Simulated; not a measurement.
# InGaAs2: tests of the settings, part 2 of 2

The task, for InGaAs2: test the length of the Broyden history, then test the mixing preconditioner.

DFT PBE, scalar-relativistic, plane waves, PAW. Earlier steps stand in the parts before.

### 7 Summary: the length of the Broyden history

Each run starts from the atoms' densities, without the program's better default start. The mixer is switched to Broyden's for this series.

```csv
length of the Broyden history,converged,SCF cycles,energy above the lowest (meV/atom),CPU time
1,yes,11,0.00,81 s
2,yes,11,0.00,80 s
3,yes,10,0.00,76 s
8,yes,10,0.00,75 s
```

Times: CPU seconds on a shared machine, a rough guide.

Residual dr2 (eV) at cycles 1, 3, 5 and 9:

```csv
length of the Broyden history,1,3,5,9
1,1.6e+00,4.1e-02,1.7e-03,2.1e-06
2,1.6e+00,4.1e-02,1.4e-03,9.4e-07
3,1.6e+00,4.1e-02,1.3e-03,8.7e-07
8,1.6e+00,4.1e-02,1.3e-03,1.6e-07
```

### 8 Mixing preconditioner set to none

The input, input.yaml:

```yaml
crystal:
  lattice:
    - [2.1144150349, 1.2207580896, 6.9005105933]
    - [-2.1144150349, 1.2207580896, 6.9005105933]
    - [0.0, -2.4415161791, 6.9005105933]
  atoms:
    - { symbol: In, position: [0.624858, 0.624858, 0.624858] }
    - { symbol: Ga, position: [0.124789, 0.124789, 0.124789] }
    - { symbol: As, position: [0.00475, 0.00475, 0.00475] }
    - { symbol: As, position: [0.495604, 0.495604, 0.495604] }
basis:
  ecutwfc: 420
kpoints:
  mp_grid: { grid: [12, 12, 12] }
hamiltonian:
  xc: pbe
scf:
  occupations: { method: gaussian, width: 0.1 }
  mixing: { preconditioner: none }
  max_iter: 120
  lower_state_search: "off"
  initial_density: { chi_scale: 0, normalization: atom }
output:
  forces: true
  stress: true
  eigenvalues: true
```

On the command line:

```bash
$ dft run input.yaml --threads 1 --pin off --max-ram 2560MiB --backend cpu --events-out ev --progress --plain --runs-dir out
```

What it wrote (excerpt; [...] marks lines left out):

```text
Warning: RAYON_NUM_THREADS=1 ignored (pool sized by the plan → 1); use --threads N
[...]
Pseudopotentials: kind: paw
Pseudopotential: In, paw, valence charge 13, recommended cutoff 420 eV (normal), In.paw
Pseudopotential: Ga, paw, valence charge 13, recommended cutoff 420 eV (normal), Ga.paw
Pseudopotential: As, paw, valence charge 15, recommended cutoff 420 eV (normal), As.paw
Functional definition: PBE
[...]
Crystal: 4 atoms, lattice volume = 106.869 Å³
Basis set: ecut = 420 eV, 2093 PW (Γ), FFT grids on a1−a3, a2−a3, a3, exchange–correlation on 60×60×100 points (8 copies of the dense FFT grid, shifted against one another)
Bands: 34, of which v1, the nominal top of the filled ones, is band 28 counted from 1 (27 counted from 0)
Symmetry: 6 space group operations
Space group: R3m (ITA 160), of the structure as read, at distance tolerance 4.7e-5 Å
k-points: 189 of 1728 (time reversal used)
[...]
SCF iter   1: F=—  HF=-19094.598019 eV  |F-HF|=—  |Δ(HF+E_count)|=         —  Δρ=3.23e-2  dr2=1.60e0  ethr=3.10e-3  ⟨swp⟩=5.9  Hψ=26280  notcnv=0
[...]
SCF iter   9: F=-19094.214083 eV  HF=-19094.214083 eV  |F-HF|=4.92e-8  |Δ(HF+E_count)|=   3.75e-7  Δρ=6.01e-6  dr2=4.70e-8  ethr=1.79e-10  ⟨swp⟩=6.3  Hψ=27573  notcnv=0
[...]
SCF converged after 9 iterations
Free energy (F): -19094.214083 eV
[...]
E sigma→0 (E₀):  -19094.213954 eV
Entropy (-TS):   -0.000259 eV (-0.065 meV/atom)
Fermi energy:    7.316119 eV
[...]
--- Forces (eV/Å), atoms counted from 1 ---
  atom   1  In     0.00000000    -0.00000000    -0.04691330
  atom   2  Ga     0.00000000     0.00000000     0.01833992
  atom   3  As    -0.00000000     0.00000000     0.05764792
  atom   4  As     0.00000000    -0.00000000    -0.02907627
[...]
--- Stress (GPa, compression-positive) ---
       -0.163324       0.000000       0.000000
        0.000000      -0.163324       0.000000
        0.000000       0.000000       0.048772
  P = ⅓ Tr σ = -0.0926 GPa (-0.926 kbar)
--- Band table (eV; the first three rows and the last of 189) ---
[...]
```

It took 72 s on 1 thread of Arm Neoverse V1, shared host; peak memory 0.7 GiB.

Read-out: -4773.5535 eV/atom at zero smearing, pressure -0.09 GPa, largest force 0.058 eV/Å and no gap on the mesh.

### 9 Mixing preconditioner: kerker

input.yaml, as its differences from that of step 8:

```diff
@@ -18,3 +18,3 @@
   occupations: { method: gaussian, width: 0.1 }
-  mixing: { preconditioner: none }
+  mixing: { preconditioner: kerker }
   max_iter: 120
```

On the command line:

```bash
$ dft run input.yaml --threads 1 --pin off --max-ram 2560MiB --backend cpu --events-out ev --progress --plain --runs-dir out
```

What it wrote (excerpt; [...] marks lines left out):

```text
Warning: RAYON_NUM_THREADS=1 ignored (pool sized by the plan → 1); use --threads N
[...]
[... 5 set-up lines as earlier in the session ...]
[...]
Crystal: 4 atoms, lattice volume = 106.869 Å³
Basis set: ecut = 420 eV, 2093 PW (Γ), FFT grids on a1−a3, a2−a3, a3, exchange–correlation on 60×60×100 points (8 copies of the dense FFT grid, shifted against one another)
Bands: 34, of which v1, the nominal top of the filled ones, is band 28 counted from 1 (27 counted from 0)
[... 2 set-up lines as earlier in the session ...]
k-points: 189 of 1728 (time reversal used)
[...]
SCF iter   1: F=—  HF=-19094.598019 eV  |F-HF|=—  |Δ(HF+E_count)|=         —  Δρ=3.23e-2  dr2=1.60e0  ethr=3.10e-3  ⟨swp⟩=5.9  Hψ=26280  notcnv=0
[...]
SCF iter  12: F=-19094.214083 eV  HF=-19094.214083 eV  |F-HF|=4.05e-8  |Δ(HF+E_count)|=   3.74e-7  Δρ=4.46e-6  dr2=3.09e-8  ethr=1.79e-10  ⟨swp⟩=8.3  Hψ=27739  notcnv=0
[...]
SCF converged after 12 iterations
Free energy (F): -19094.214083 eV
[...]
E sigma→0 (E₀):  -19094.213954 eV
Entropy (-TS):   -0.000259 eV (-0.065 meV/atom)
Fermi energy:    7.316184 eV
[...]
--- Forces (eV/Å), atoms counted from 1 ---
  atom   1  In     0.00000000    -0.00000000    -0.04700100
  atom   2  Ga     0.00000000     0.00000000     0.01843265
  atom   3  As     0.00000000     0.00000000     0.05769526
  atom   4  As     0.00000000    -0.00000000    -0.02913260
[...]
--- Stress (GPa, compression-positive) ---
       -0.163642       0.000000       0.000000
        0.000000      -0.163642       0.000000
        0.000000       0.000000       0.048522
  P = ⅓ Tr σ = -0.0929 GPa (-0.929 kbar)
--- Band table (eV; the first three rows and the last of 189) ---
[...]
```

Run time: 88 s. Hardware: 1 thread of Arm Neoverse V1, shared host; peak memory 0.7 GiB.

This run gives -4773.5535 eV/atom at zero smearing, pressure -0.09 GPa, largest force 0.058 eV/Å and no gap on the mesh.

### 10 Mixing preconditioner: local-kerker

input.yaml, as its differences from that of step 9:

```diff
@@ -18,3 +18,3 @@
   occupations: { method: gaussian, width: 0.1 }
-  mixing: { preconditioner: kerker }
+  mixing: { preconditioner: local_kerker }
   max_iter: 120
```

On the command line:

```bash
$ dft run input.yaml --threads 1 --pin off --max-ram 2560MiB --backend cpu --events-out ev --progress --plain --runs-dir out
```

What it wrote (excerpt; [...] marks lines left out):

```text
Warning: RAYON_NUM_THREADS=1 ignored (pool sized by the plan → 1); use --threads N
[...]
[... 5 set-up lines as earlier in the session ...]
[...]
Crystal: 4 atoms, lattice volume = 106.869 Å³
Basis set: ecut = 420 eV, 2093 PW (Γ), FFT grids on a1−a3, a2−a3, a3, exchange–correlation on 60×60×100 points (8 copies of the dense FFT grid, shifted against one another)
Bands: 34, of which v1, the nominal top of the filled ones, is band 28 counted from 1 (27 counted from 0)
[... 2 set-up lines as earlier in the session ...]
k-points: 189 of 1728 (time reversal used)
[...]
SCF iter   1: F=—  HF=-19094.598019 eV  |F-HF|=—  |Δ(HF+E_count)|=         —  Δρ=3.23e-2  dr2=1.60e0  ethr=3.10e-3  ⟨swp⟩=5.9  Hψ=26280  notcnv=0
[...]
SCF iter   9: F=-19094.214083 eV  HF=-19094.214083 eV  |F-HF|=8.04e-8  |Δ(HF+E_count)|=   6.70e-8  Δρ=4.75e-6  dr2=2.69e-8  ethr=1.79e-10  ⟨swp⟩=7.7  Hψ=27249  notcnv=0
[...]
SCF converged after 9 iterations
Free energy (F): -19094.214083 eV
[...]
E sigma→0 (E₀):  -19094.213954 eV
Entropy (-TS):   -0.000259 eV (-0.065 meV/atom)
Fermi energy:    7.316149 eV
[...]
--- Forces (eV/Å), atoms counted from 1 ---
  atom   1  In     0.00000000    -0.00000000    -0.04696811
  atom   2  Ga     0.00000000     0.00000000     0.01840726
  atom   3  As     0.00000000     0.00000000     0.05770635
  atom   4  As     0.00000000    -0.00000000    -0.02914106
[...]
--- Stress (GPa, compression-positive) ---
       -0.163513       0.000000       0.000000
        0.000000      -0.163513       0.000000
        0.000000       0.000000       0.048685
  P = ⅓ Tr σ = -0.0928 GPa (-0.928 kbar)
--- Band table (eV; the first three rows and the last of 189) ---
[...]
```

Wall time 73 s (1 thread of Arm Neoverse V1, shared host); peak memory 0.7 GiB.

Result: -4773.5535 eV/atom at zero smearing, pressure -0.09 GPa, largest force 0.058 eV/Å and no gap on the mesh.

### 11 Mixing preconditioner set to resta

input.yaml, as its differences from that of step 10:

```diff
@@ -18,3 +18,3 @@
   occupations: { method: gaussian, width: 0.1 }
-  mixing: { preconditioner: local_kerker }
+  mixing: { preconditioner: resta, eps_inf: 10 }
   max_iter: 120
```

On the command line:

```bash
$ dft run input.yaml --threads 1 --pin off --max-ram 2560MiB --backend cpu --events-out ev --progress --plain --runs-dir out
```

What it wrote (excerpt; [...] marks lines left out):

```text
Warning: RAYON_NUM_THREADS=1 ignored (pool sized by the plan → 1); use --threads N
[...]
[... 5 set-up lines as earlier in the session ...]
[...]
Crystal: 4 atoms, lattice volume = 106.869 Å³
Basis set: ecut = 420 eV, 2093 PW (Γ), FFT grids on a1−a3, a2−a3, a3, exchange–correlation on 60×60×100 points (8 copies of the dense FFT grid, shifted against one another)
Bands: 34, of which v1, the nominal top of the filled ones, is band 28 counted from 1 (27 counted from 0)
[... 2 set-up lines as earlier in the session ...]
k-points: 189 of 1728 (time reversal used)
[...]
SCF iter   1: F=—  HF=-19094.598019 eV  |F-HF|=—  |Δ(HF+E_count)|=         —  Δρ=3.23e-2  dr2=1.60e0  ethr=3.10e-3  ⟨swp⟩=5.9  Hψ=26280  notcnv=0
[...]
SCF iter  11: F=-19094.214083 eV  HF=-19094.214083 eV  |F-HF|=1.24e-8  |Δ(HF+E_count)|=   1.14e-7  Δρ=3.46e-6  dr2=3.71e-8  ethr=1.79e-10  ⟨swp⟩=4.7  Hψ=24764  notcnv=0
[...]
SCF converged after 11 iterations
Free energy (F): -19094.214083 eV
[...]
E sigma→0 (E₀):  -19094.213954 eV
Entropy (-TS):   -0.000259 eV (-0.065 meV/atom)
Fermi energy:    7.316182 eV
[...]
--- Forces (eV/Å), atoms counted from 1 ---
  atom   1  In     0.00000000    -0.00000000    -0.04701549
  atom   2  Ga     0.00000000     0.00000000     0.01845396
  atom   3  As     0.00000000     0.00000000     0.05770776
  atom   4  As     0.00000000    -0.00000000    -0.02915629
[...]
--- Stress (GPa, compression-positive) ---
       -0.163588       0.000000       0.000000
        0.000000      -0.163588       0.000000
        0.000000       0.000000       0.048593
  P = ⅓ Tr σ = -0.0929 GPa (-0.929 kbar)
--- Band table (eV; the first three rows and the last of 189) ---
[...]
```

It took 91 s on 1 thread of Arm Neoverse V1, shared host; peak memory 0.7 GiB.

Result: -4773.5535 eV/atom at zero smearing, pressure -0.09 GPa, largest force 0.058 eV/Å and no gap on the mesh.

### 12 The sweep of the mixing preconditioner side by side

All start from plain superposed atomic densities.

```csv
mixing preconditioner,converged,SCF cycles,energy above the lowest (meV/atom),CPU time
none,yes,9,0.00,72 s
kerker,yes,12,0.00,88 s
local-kerker,yes,9,0.00,73 s
resta,yes,11,0.00,91 s
```

Times: CPU seconds on a shared machine, a rough guide.

Residual dr2 (eV) at cycles 1, 3, 5 and 9:

```csv
mixing preconditioner,1,3,5,9
none,1.6e+00,8.6e-02,3.6e-04,4.7e-08
kerker,1.6e+00,6.2e-02,3.9e-03,1.2e-05
local-kerker,1.6e+00,2.5e-02,2.2e-04,2.7e-08
resta,1.6e+00,4.6e-02,2.1e-03,4.5e-07
```

### 13 Summary of results

This closing draws on all 2 parts.

| quantity | value |
| --- | --- |
| fewest cycles, length of the Broyden history | 10 with 3 and 8 |
| fewest cycles, mixing preconditioner | 9 with none and local-kerker |

In words: For the length of the Broyden history, the fewest cycles, 10, come with 3 and 8; the most, 11, with 1 and 2. A difference of one cycle can be an accident of the threshold. The converged energies agree, as they must where the state is the same. For the mixing preconditioner, the fewest cycles, 9, come with none and local-kerker; the most, 12, with kerker.
